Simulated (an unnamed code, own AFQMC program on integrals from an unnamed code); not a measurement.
# TiSiCH₆BrOF (singlet): quantum Monte Carlo beside coupled cluster, def2-SVP

How near does AFQMC come to the top of the ladder for TiSiCH₆BrOF (singlet)?

Method: def2-SVP, frozen cores; program: unnamed code, Gaussian basis, and an in-house AFQMC program on its integrals; all values are calculated.

Plan: CCSD(T) on RHF; CCSD(T) on RHF; PBE (unrestricted); MP2 on RHF; PBE (unrestricted); r2SCAN (unrestricted); PBE0 (unrestricted); B3LYP (unrestricted); r2SCAN (unrestricted); wB97M-V (unrestricted); B2PLYP (unrestricted); PBE0 (unrestricted); B3LYP (unrestricted); wB97M-V (unrestricted); B2PLYP (unrestricted); Phaseless AFQMC, CISD trial on RHF; UHF.

20 further runs of the same task are left out: 5 that didn't finish, 15 set aside as unsound or not needed.

### Step 1. The geometry

The geometry is a PBE0/def2-SVP stationary point (not a proven minimum). No spin-orbit coupling is included. The filled d shell of Br may be among the frozen orbitals whatever the setting's name suggests; the logs give the count.

12 atoms, charge 0, spin multiplicity 1.

Atoms are counted from 1 here; the program's logs count them from 0.

Bond lengths: C1–Ti2 2.034 Å, C1–H7 1.103 Å, C1–H8 1.102 Å, C1–H9 1.103 Å, Ti2–F3 1.736 Å, Ti2–Br4 2.359 Å, Ti2–O5 1.751 Å, O5–Si6 1.677 Å, Si6–H10 1.490 Å, Si6–H11 1.491 Å, Si6–H12 1.490 Å. Angles: Ti2–C1–H7 108.8°, Ti2–C1–H8 109.6°, Ti2–C1–H9 108.2°, H7–C1–H8 110.1°, H7–C1–H9 110.0°, H8–C1–H9 110.1°, C1–Ti2–F3 105.6°, C1–Ti2–Br4 106.0°, C1–Ti2–O5 104.9°, F3–Ti2–Br4 113.9°, F3–Ti2–O5 112.3°, Br4–Ti2–O5 113.2°, Ti2–O5–Si6 175.1°, O5–Si6–H10 109.0°, O5–Si6–H11 108.5°, O5–Si6–H12 109.0°, H10–Si6–H11 110.0°, H10–Si6–H12 110.2° and more.

### Step 2. CCSD(T) on RHF

in.yaml

```yaml
crystal:
  periodic: [false, false, false]
  atoms:
    - {symbol: C, position_ang: [-0.571740, -1.922450, 0.740612]}
    - {symbol: Ti, position_ang: [-0.708021, -0.583716, -0.784499]}
    - {symbol: F, position_ang: [-0.100797, -1.409850, -2.185847]}
    - {symbol: Br, position_ang: [-2.987634, 0.002698, -0.934769]}
    - {symbol: O, position_ang: [0.317179, 0.752858, -0.305286]}
    - {symbol: Si, position_ang: [1.243024, 2.106854, 0.045206]}
    - {symbol: H, position_ang: [0.481065, -2.231110, 0.850304]}
    - {symbol: H, position_ang: [-0.928694, -1.456793, 1.672938]}
    - {symbol: H, position_ang: [-1.196979, -2.795352, 0.489933]}
    - {symbol: H, position_ang: [2.255463, 2.295442, -1.031935]}
    - {symbol: H, position_ang: [1.924357, 1.889377, 1.352909]}
    - {symbol: H, position_ang: [0.349878, 3.296941, 0.124431]}
basis:
  gaussian: {orbitals: def2-SVP}
magnetization: {spin_polarized: false}
correlation: {method: ccsd_t, electrons: outside_noble_gas, hamiltonian_folder: ham}
```

The run is started by

```console
> dft run in.yaml --threads 1 --pin off --events-out ev --progress --plain --max-ram 16896MiB --backend cuda --devices 0, --max-vram 18GiB
```

Standard output, shortened:

```text
Functional definition: HF
  name "HF"
  cite "Fock, Z. Phys. 61, 126 (1930) doi:10.1007/BF01340294"
  parent pbe
[...]
1527 factors; integrals over basis functions are off by at most 1.2e-3 eV
[...]
mean field -106803.27113129 eV, -3924.9478202177 hartree, gradient 8.5e-7 eV, S^2 0.000000; 0 other end points of the search recorded, 0 dependent functions left out
31 core orbitals not correlated: weight in the atoms' cores, before any rotation towards them, 0.978 or more for the frozen orbitals, at most 0.020 for the correlated occupied ones
reference -106803.27113129 eV, -3924.9478202177 hartree; 19, 19 occupied and 103, 103 virtual orbitals, 1527 factors
second order -23.95412025 eV of doubles, -0.00000000 eV of singles
cycle   1  -23.79897283 eV  change    1.6e-1 eV  update   2.2e-1
[...]
cycle  12  -24.98173443 eV  change    1.5e-5 eV  update   3.2e-5
perturbative correction -0.98587580 eV, -0.0362302673 hartree
Total energy: -106829.23874152 eV, -3925.9021122921 hartree
```

Run time: 2.7 s. Hardware: 1 × NVIDIA H100 80GB HBM3 with 1 thread of AMD EPYC 7R13 (Zen 3), shared host; peak host memory 0.82 GiB.

From the report: correlation -25.9676 eV; T1 0.022; largest double amplitude 0.04.

This run also writes the integrals to the folder ham.

### Step 3. CCSD(T) on RHF

in.yaml: that of step 2 with these lines changed.

```diff
@@ -16,4 +16,4 @@
 basis:
-  gaussian: {orbitals: def2-SVP}
+  gaussian: {orbitals: def2-TZVPP}
 magnetization: {spin_polarized: false}
-correlation: {method: ccsd_t, electrons: outside_noble_gas, hamiltonian_folder: ham}
+correlation: {method: ccsd_t, electrons: outside_noble_gas}
```

Launched as before.

Standard output, shortened:

```text
Functional definition: HF
  name "HF"
  cite "Fock, Z. Phys. 61, 126 (1930) doi:10.1007/BF01340294"
  parent pbe
[...]
2072 factors; integrals over basis functions are off by at most 1.1e-3 eV
[...]
mean field -106825.41188008 eV, -3925.7614777280 hartree, gradient 1.9e-6 eV, S^2 0.000000; 0 other end points of the search recorded, 0 dependent functions left out
31 core orbitals not correlated: weight in the atoms' cores, before any rotation towards them, 0.972 or more for the frozen orbitals, at most 0.025 for the correlated occupied ones
reference -106825.41188008 eV, -3925.7614777280 hartree; 19, 19 occupied and 281, 281 virtual orbitals, 2072 factors
second order -30.33771293 eV of doubles, -0.00000000 eV of singles
cycle   1  -29.93450981 eV  change    4.0e-1 eV  update   2.1e-1
[...]
cycle  12  -31.20044934 eV  change    3.2e-5 eV  update   2.6e-5
perturbative correction -1.50618729 eV, -0.0553513621 hartree
Total energy: -106858.11851670 eV, -3926.9634244547 hartree
```

Wall time 6 s (1 × NVIDIA H100 80GB HBM3 with 1 thread of AMD EPYC 7R13 (Zen 3), shared host); peak host memory 1.4 GiB.

From the report: correlation -32.7066 eV; T1 0.020; largest double amplitude 0.04.

### Step 4. PBE (unrestricted)

in.yaml: that of step 3 with these lines changed.

```diff
@@ -16,4 +16,5 @@
 basis:
-  gaussian: {orbitals: def2-TZVPP}
-magnetization: {spin_polarized: false}
-correlation: {method: ccsd_t, electrons: outside_noble_gas}
+  gaussian: {orbitals: def2-SVP}
+magnetization: {spin_polarized: true, initial_magnetization: 0}
+hamiltonian: {xc: {name: PBE}}
+output: {orbitals: {seedname: orbitals}}
```

The run is started by

```console
> dft run in.yaml --threads 1 --pin off --events-out ev --progress --plain --max-ram 5632MiB --backend cpu
```

Standard output:

```text
Functional definition: PBE
  name "PBE"
  cite "Perdew, Burke & Ernzerhof, Phys. Rev. Lett. 77, 3865 (1996) doi:10.1103/PhysRevLett.77.3865"
  parent pbe
  parameter kappa = 0.804
  parameter beta = 0.06672455060314922
  exchange = pbe_x(kappa = kappa, mu = beta*pi^2/3)
  correlation = pbe_c(beta = beta)
1718 factors; their error is unknown
mean field evaluation 1: about -106883.4586 eV, gradient 6.1e1 eV
mean field evaluation 2: about -106614.5540 eV, gradient 2.6e2 eV
mean field evaluation 4: about -106881.7554 eV, gradient 6.8e1 eV
mean field evaluation 8: about -106899.1299 eV, gradient 1.1e-1 eV
mean field -106899.12992796 eV, -3928.4705660197 hartree, gradient 1.2e-5 eV, S^2 0.000000; 0 other end points of the search recorded, 0 dependent functions left out
reference -106899.13001752 eV, -3928.4705693111 hartree; 50, 50 occupied and 103, 103 virtual orbitals, 1718 factors
Total energy: -106899.13001752 eV, -3928.4705693111 hartree
```

Run time: 12 s. Hardware: 1 thread of AMD EPYC 7R13 (Zen 3), shared host; peak memory 0.72 GiB.

From the report: ⟨S²⟩ of the determinant 0.000 (pure singlet: 0.00).

### Step 5. MP2 on RHF

in.yaml: that of step 4 with these lines changed.

```diff
@@ -16,5 +16,4 @@
 basis:
-  gaussian: {orbitals: def2-SVP}
-magnetization: {spin_polarized: true, initial_magnetization: 0}
-hamiltonian: {xc: {name: PBE}}
-output: {orbitals: {seedname: orbitals}}
+  gaussian: {orbitals: "def2-QZVPP.json"}
+magnetization: {spin_polarized: false}
+correlation: {method: mp2, electrons: outside_noble_gas}
```

The run is started by

```console
> dft run in.yaml --threads 1 --pin off --events-out ev --progress --plain --max-ram 16896MiB --backend cuda --devices 0, --max-vram 18GiB
```

Standard output:

```text
Functional definition: HF
  name "HF"
  cite "Fock, Z. Phys. 61, 126 (1930) doi:10.1007/BF01340294"
  parent pbe
  exchange = exact_x
  correlation = 0
3723 factors; integrals over basis functions are off by at most 8.5e-4 eV
mean field evaluation 1: about -106818.1470 eV, gradient 6.8e1 eV
mean field evaluation 2: about -106818.3192 eV, gradient 6.9e1 eV
mean field evaluation 4: about -106827.4243 eV, gradient 8.7e0 eV
mean field evaluation 8: about -106827.6858 eV, gradient 1.1e0 eV
mean field evaluation 16: about -106827.6971 eV, gradient 2.0e-6 eV
mean field -106827.69710167 eV, -3925.8454580727 hartree, gradient 2.3e-6 eV, S^2 0.000000; 0 other end points of the search recorded, 0 dependent functions left out
31 core orbitals not correlated: weight in the atoms' cores, before any rotation towards them, 0.972 or more for the frozen orbitals, at most 0.025 for the correlated occupied ones
reference -106827.69710167 eV, -3925.8454580727 hartree; 19, 19 occupied and 553, 553 virtual orbitals, 3723 factors
second order -32.69970787 eV of doubles, -0.00000000 eV of singles
Total energy: -106860.39680954 eV, -3927.0471501723 hartree
```

Run time: 8.5 s. Hardware: 1 × NVIDIA H100 80GB HBM3 with 1 thread of AMD EPYC 7R13 (Zen 3), shared host; peak host memory 1.2 GiB.

### Step 6. PBE (unrestricted)

in.yaml: that of step 5 with these lines changed.

```diff
@@ -16,4 +16,5 @@
 basis:
-  gaussian: {orbitals: "def2-QZVPP.json"}
-magnetization: {spin_polarized: false}
-correlation: {method: mp2, electrons: outside_noble_gas}
+  gaussian: {orbitals: def2-TZVP}
+magnetization: {spin_polarized: true, initial_magnetization: 0}
+hamiltonian: {xc: {name: PBE}}
+output: {orbitals: {seedname: orbitals}}
```

The command is unchanged.

Standard output:

```text
Functional definition: PBE
  name "PBE"
  cite "Perdew, Burke & Ernzerhof, Phys. Rev. Lett. 77, 3865 (1996) doi:10.1103/PhysRevLett.77.3865"
  parent pbe
  parameter kappa = 0.804
  parameter beta = 0.06672455060314922
  exchange = pbe_x(kappa = kappa, mu = beta*pi^2/3)
  correlation = pbe_c(beta = beta)
1792 factors; their error is unknown
mean field evaluation 1: about -106899.3310 eV, gradient 7.2e1 eV
mean field evaluation 2: about -106766.5656 eV, gradient 1.6e2 eV
mean field evaluation 4: about -106914.8468 eV, gradient 4.0e1 eV
mean field evaluation 8: about -106920.6539 eV, gradient 1.6e0 eV
mean field evaluation 16: about -106920.6176 eV, gradient 2.1e-3 eV
mean field -106920.61759068 eV, -3929.2602230598 hartree, gradient 4.6e-5 eV, S^2 0.000000; 0 other end points of the search recorded, 0 dependent functions left out
reference -106920.61764806 eV, -3929.2602251685 hartree; 50, 50 occupied and 209, 209 virtual orbitals, 1792 factors
Total energy: -106920.61764806 eV, -3929.2602251685 hartree
```

It took 2.2 s on 1 × NVIDIA H100 80GB HBM3 with 1 thread of AMD EPYC 7R13 (Zen 3), shared host; peak host memory 0.91 GiB.

From the report: ⟨S²⟩ of the determinant 0.000 (pure singlet: 0.00).

### Step 7. r2SCAN (unrestricted)

in.yaml: that of step 6 with these lines changed.

```diff
@@ -18,3 +18,2 @@
 magnetization: {spin_polarized: true, initial_magnetization: 0}
-hamiltonian: {xc: {name: PBE}}
-output: {orbitals: {seedname: orbitals}}
+hamiltonian: {xc: {name: r2SCAN}}
```

The command is unchanged.

Standard output:

```text
Functional definition: r2SCAN
  name "r2SCAN"
  cite "Furness, Kaplan, Ning, Perdew & Sun, J. Phys. Chem. Lett. 11, 8208 (2020) doi:10.1021/acs.jpclett.0c02405"
  cite "Furness, Kaplan, Ning, Perdew & Sun, J. Phys. Chem. Lett. 11, 9248 (2020) doi:10.1021/acs.jpclett.0c03077"
  parent r2scan
  parameter k0 = 0.174
  parameter k1 = 0.065
  parameter a1 = 4.9479
  exchange = r2scan_x(k0 = k0, k1 = k1, a1 = a1)
  correlation = r2scan_c
1792 factors; their error is unknown
mean field evaluation 1: about -106926.7930 eV, gradient 6.5e1 eV
mean field evaluation 2: about -106796.4165 eV, gradient 2.0e2 eV
mean field evaluation 4: about -106934.5249 eV, gradient 5.0e1 eV
mean field evaluation 8: about -106943.0706 eV, gradient 7.4e-1 eV
mean field evaluation 16: about -106943.0246 eV, gradient 4.1e-3 eV
mean field -106943.02463070 eV, -3930.0836665928 hartree, gradient 1.4e-5 eV, S^2 0.000000; 0 other end points of the search recorded, 0 dependent functions left out
reference -106943.02465081 eV, -3930.0836673315 hartree; 50, 50 occupied and 209, 209 virtual orbitals, 1792 factors
Total energy: -106943.02465081 eV, -3930.0836673315 hartree
```

Run time: 3.5 s. Hardware: 1 × NVIDIA H100 80GB HBM3 with 1 thread of AMD EPYC 7R13 (Zen 3), shared host; peak host memory 1 GiB.

From the report: ⟨S²⟩ of the determinant 0.000 (pure singlet: 0.00).

### Step 8. PBE0 (unrestricted)

in.yaml: that of step 7 with these lines changed.

```diff
@@ -18,2 +18,3 @@
 magnetization: {spin_polarized: true, initial_magnetization: 0}
-hamiltonian: {xc: {name: r2SCAN}}
+hamiltonian: {xc: {name: PBE0}}
+output: {orbitals: {seedname: orbitals}}
```

Launched as before.

Standard output:

```text
Functional definition: PBE0
  name "PBE0"
  cite "Adamo & Barone, J. Chem. Phys. 110, 6158 (1999) doi:10.1063/1.478522"
  cite "Perdew, Burke & Ernzerhof, Phys. Rev. Lett. 77, 3865 (1996) doi:10.1103/PhysRevLett.77.3865"
  parent pbe
  parameter a = 0.25
  parameter kappa = 0.804
  parameter beta = 0.06672455060314922
  exchange = (1 - a)*pbe_x(kappa = kappa, mu = beta*pi^2/3) + a*exact_x
  correlation = pbe_c(beta = beta)
1898 factors; their error is unknown
mean field evaluation 1: about -106910.3145 eV, gradient 6.0e1 eV
mean field evaluation 2: about -106770.2785 eV, gradient 2.3e2 eV
mean field evaluation 4: about -106921.5175 eV, gradient 2.2e1 eV
mean field evaluation 8: about -106923.4716 eV, gradient 2.1e-1 eV
mean field evaluation 16: about -106924.0666 eV, gradient 8.7e-4 eV
mean field -106924.06658289 eV, -3929.3869711858 hartree, gradient 2.8e-5 eV, S^2 0.000000; 0 other end points of the search recorded, 0 dependent functions left out
reference -106924.06662545 eV, -3929.3869727498 hartree; 50, 50 occupied and 209, 209 virtual orbitals, 1898 factors
Total energy: -106924.06662545 eV, -3929.3869727498 hartree
```

It took 2.8 s on 1 × NVIDIA H100 80GB HBM3 with 1 thread of AMD EPYC 7R13 (Zen 3), shared host; peak host memory 0.93 GiB.

From the report: ⟨S²⟩ of the determinant 0.000 (pure singlet: 0.00).

### Step 9. B3LYP (unrestricted)

in.yaml: that of step 8 with these lines changed.

```diff
@@ -18,3 +18,2 @@
 magnetization: {spin_polarized: true, initial_magnetization: 0}
-hamiltonian: {xc: {name: PBE0}}
-output: {orbitals: {seedname: orbitals}}
+hamiltonian: {xc: {name: B3LYP}}
```

Launched as before.

Standard output, shortened:

```text
Functional definition: B3LYP
  name "B3LYP"
  cite "Stephens, Devlin, Chabalowski & Frisch, J. Phys. Chem. 98, 11623 (1994) doi:10.1021/j100096a001"
  cite "Becke, Phys. Rev. A 38, 3098 (1988) doi:10.1103/PhysRevA.38.3098"
  cite "Lee, Yang & Parr, Phys. Rev. B 37, 785 (1988) doi:10.1103/PhysRevB.37.785"
  cite "Vosko, Wilk & Nusair, Can. J. Phys. 58, 1200 (1980) doi:10.1139/p80-159"
[...]
1888 factors; their error is unknown
[...]
mean field -106949.42380369 eV, -3930.3188318625 hartree, gradient 4.6e-5 eV, S^2 0.000000; 0 other end points of the search recorded, 0 dependent functions left out
reference -106949.42414272 eV, -3930.3188443218 hartree; 50, 50 occupied and 209, 209 virtual orbitals, 1888 factors
Total energy: -106949.42414272 eV, -3930.3188443218 hartree
```

Wall time 2.5 s (1 × NVIDIA H100 80GB HBM3 with 1 thread of AMD EPYC 7R13 (Zen 3), shared host); peak host memory 0.93 GiB.

From the report: ⟨S²⟩ of the determinant 0.000 (pure singlet: 0.00).

### Step 10. r2SCAN (unrestricted)

in.yaml: that of step 9 with these lines changed.

```diff
@@ -16,4 +16,4 @@
 basis:
-  gaussian: {orbitals: def2-TZVP}
+  gaussian: {orbitals: def2-SVP}
 magnetization: {spin_polarized: true, initial_magnetization: 0}
-hamiltonian: {xc: {name: B3LYP}}
+hamiltonian: {xc: {name: r2SCAN}}
```

The run is started by

```console
> dft run in.yaml --threads 1 --pin off --events-out ev --progress --plain --max-ram 5632MiB --backend cpu
```

Standard output:

```text
Functional definition: r2SCAN
  name "r2SCAN"
  cite "Furness, Kaplan, Ning, Perdew & Sun, J. Phys. Chem. Lett. 11, 8208 (2020) doi:10.1021/acs.jpclett.0c02405"
  cite "Furness, Kaplan, Ning, Perdew & Sun, J. Phys. Chem. Lett. 11, 9248 (2020) doi:10.1021/acs.jpclett.0c03077"
  parent r2scan
  parameter k0 = 0.174
  parameter k1 = 0.065
  parameter a1 = 4.9479
  exchange = r2scan_x(k0 = k0, k1 = k1, a1 = a1)
  correlation = r2scan_c
1718 factors; their error is unknown
mean field evaluation 1: about -106908.2047 eV, gradient 5.8e1 eV
mean field evaluation 2: about -106605.8323 eV, gradient 2.8e2 eV
mean field evaluation 4: about -106914.3832 eV, gradient 4.2e1 eV
mean field evaluation 8: about -106921.9446 eV, gradient 5.7e-1 eV
mean field evaluation 16: about -106921.8248 eV, gradient 1.4e-3 eV
mean field -106921.82483610 eV, -3929.3045885107 hartree, gradient 7.8e-5 eV, S^2 0.000000; 0 other end points of the search recorded, 0 dependent functions left out
reference -106921.82487684 eV, -3929.3045900078 hartree; 50, 50 occupied and 103, 103 virtual orbitals, 1718 factors
Total energy: -106921.82487684 eV, -3929.3045900078 hartree
```

Run time: 23 s. Hardware: 1 thread of AMD EPYC 7R13 (Zen 3), shared host; peak memory 0.72 GiB.

From the report: ⟨S²⟩ of the determinant 0.000 (pure singlet: 0.00).

### Step 11. wB97M-V (unrestricted)

in.yaml: that of step 10 with these lines changed.

```diff
@@ -16,4 +16,5 @@
 basis:
-  gaussian: {orbitals: def2-SVP}
+  gaussian: {orbitals: def2-TZVP}
 magnetization: {spin_polarized: true, initial_magnetization: 0}
-hamiltonian: {xc: {name: r2SCAN}}
+hamiltonian: {xc: {name: wB97M-V}}
+output: {orbitals: {seedname: orbitals}}
```

The run is started by

```console
> dft run in.yaml --threads 1 --pin off --events-out ev --progress --plain --max-ram 16896MiB --backend cuda --devices 0, --max-vram 18GiB
```

Standard output, shortened:

```text
Functional definition: wB97M-V
  name "wB97M-V"
  cite "Mardirossian & Head-Gordon, J. Chem. Phys. 144, 214110 (2016) doi:10.1063/1.4952647"
  cite "Becke, J. Chem. Phys. 107, 8554 (1997) doi:10.1063/1.475007"
  cite "Vydrov & Van Voorhis, J. Chem. Phys. 133, 244103 (2010) doi:10.1063/1.3521275"
  # Of w^i u^j: cxij and so on, Table III.
[...]
  gx(w, u) = 1 - cx + cx01*u + cx10*w
  gss(w, u) = css00 + css04*u^4 + css10*w + css20*w^2 + css43*w^4*u^3
  gos(w, u) = cos00 + cos10*w + (cos20 + cos21*u)*w^2 + (cos60 + cos61*u)*w^6
[...]
      + integral(e_c_pw_mod_opposite_spin*gos(b97_w_opposite, b97_u_opposite)) + vv10(b, c)
1862 factors; their error is unknown
409 factors; integrals over basis functions are off by at most 2.3e-5 eV
[...]
mean field -106938.93665163 eV, -3929.9334361327 hartree, gradient 3.7e-5 eV, S^2 0.000000; 0 other end points of the search recorded, 0 dependent functions left out
reference -106938.93671966 eV, -3929.9334386330 hartree; 50, 50 occupied and 209, 209 virtual orbitals, 1862 factors
Total energy: -106938.93671966 eV, -3929.9334386330 hartree
```

Wall time 6 s (1 × NVIDIA H100 80GB HBM3 with 1 thread of AMD EPYC 7R13 (Zen 3), shared host); peak host memory 1.2 GiB.

From the report: ⟨S²⟩ of the determinant 0.000 (pure singlet: 0.00).

### Step 12. B2PLYP (unrestricted)

in.yaml: that of step 11 with these lines changed.

```diff
@@ -18,3 +18,3 @@
 magnetization: {spin_polarized: true, initial_magnetization: 0}
-hamiltonian: {xc: {name: wB97M-V}}
-output: {orbitals: {seedname: orbitals}}
+hamiltonian: {xc: {name: B2PLYP}}
+correlation: {electrons: outside_noble_gas}
```

Same command.

Standard output, shortened:

```text
Functional definition: B2PLYP
  name "B2PLYP"
  cite "Grimme, J. Chem. Phys. 124, 034108 (2006) doi:10.1063/1.2148954"
  cite "Becke, Phys. Rev. A 38, 3098 (1988) doi:10.1103/PhysRevA.38.3098"
  cite "Lee, Yang & Parr, Phys. Rev. B 37, 785 (1988) doi:10.1103/PhysRevB.37.785"
[...]
1850 factors; integrals over basis functions are off by at most 1.3e-3 eV
[...]
mean field -106911.88038093 eV, -3928.9391365240 hartree, gradient 9.4e-6 eV, S^2 0.000000; 0 other end points of the search recorded, 0 dependent functions left out
31 core orbitals not correlated: weight in the atoms' cores, before any rotation towards them, 0.976 or more for the frozen orbitals, at most 0.021 for the correlated occupied ones
reference -106911.88059507 eV, -3928.9391443935 hartree; 19, 19 occupied and 209, 209 virtual orbitals, 1850 factors
second order -37.34310826 eV of doubles, -0.00000000 eV of singles
Total energy: -106921.96323430 eV, -3929.3096745509 hartree
```

Run time: 3.9 s. Hardware: 1 × NVIDIA H100 80GB HBM3 with 1 thread of AMD EPYC 7R13 (Zen 3), shared host; peak host memory 1.3 GiB.

From the report: ⟨S²⟩ of the determinant 0.000 (pure singlet: 0.00).

### Step 13. PBE0 (unrestricted)

in.yaml: that of step 12 with these lines changed.

```diff
@@ -16,5 +16,5 @@
 basis:
-  gaussian: {orbitals: def2-TZVP}
+  gaussian: {orbitals: def2-SVP}
 magnetization: {spin_polarized: true, initial_magnetization: 0}
-hamiltonian: {xc: {name: B2PLYP}}
-correlation: {electrons: outside_noble_gas}
+hamiltonian: {xc: {name: PBE0}}
+output: {orbitals: {seedname: orbitals}}
```

The run is started by

```console
> dft run in.yaml --threads 1 --pin off --events-out ev --progress --plain --max-ram 5632MiB --backend cpu
```

Standard output:

```text
Functional definition: PBE0
  name "PBE0"
  cite "Adamo & Barone, J. Chem. Phys. 110, 6158 (1999) doi:10.1063/1.478522"
  cite "Perdew, Burke & Ernzerhof, Phys. Rev. Lett. 77, 3865 (1996) doi:10.1103/PhysRevLett.77.3865"
  parent pbe
  parameter a = 0.25
  parameter kappa = 0.804
  parameter beta = 0.06672455060314922
  exchange = (1 - a)*pbe_x(kappa = kappa, mu = beta*pi^2/3) + a*exact_x
  correlation = pbe_c(beta = beta)
1527 factors; integrals over basis functions are off by at most 1.2e-3 eV
mean field evaluation 1: about -106890.0068 eV, gradient 5.5e1 eV
mean field evaluation 2: about -106655.7053 eV, gradient 2.7e2 eV
mean field evaluation 4: about -106901.1673 eV, gradient 1.7e1 eV
mean field evaluation 8: about -106902.5446 eV, gradient 7.4e-1 eV
mean field evaluation 16: about -106902.6314 eV, gradient 1.6e-3 eV
mean field -106902.63135126 eV, -3928.5992409527 hartree, gradient 1.3e-5 eV, S^2 0.000000; 0 other end points of the search recorded, 0 dependent functions left out
reference -106902.63141850 eV, -3928.5992434238 hartree; 50, 50 occupied and 103, 103 virtual orbitals, 1527 factors
Total energy: -106902.63141850 eV, -3928.5992434238 hartree
```

Wall time 16 s (1 thread of AMD EPYC 7R13 (Zen 3), shared host); peak memory 0.72 GiB.

From the report: ⟨S²⟩ of the determinant 0.000 (pure singlet: 0.00).

(Part 1 of 2 ends here.)
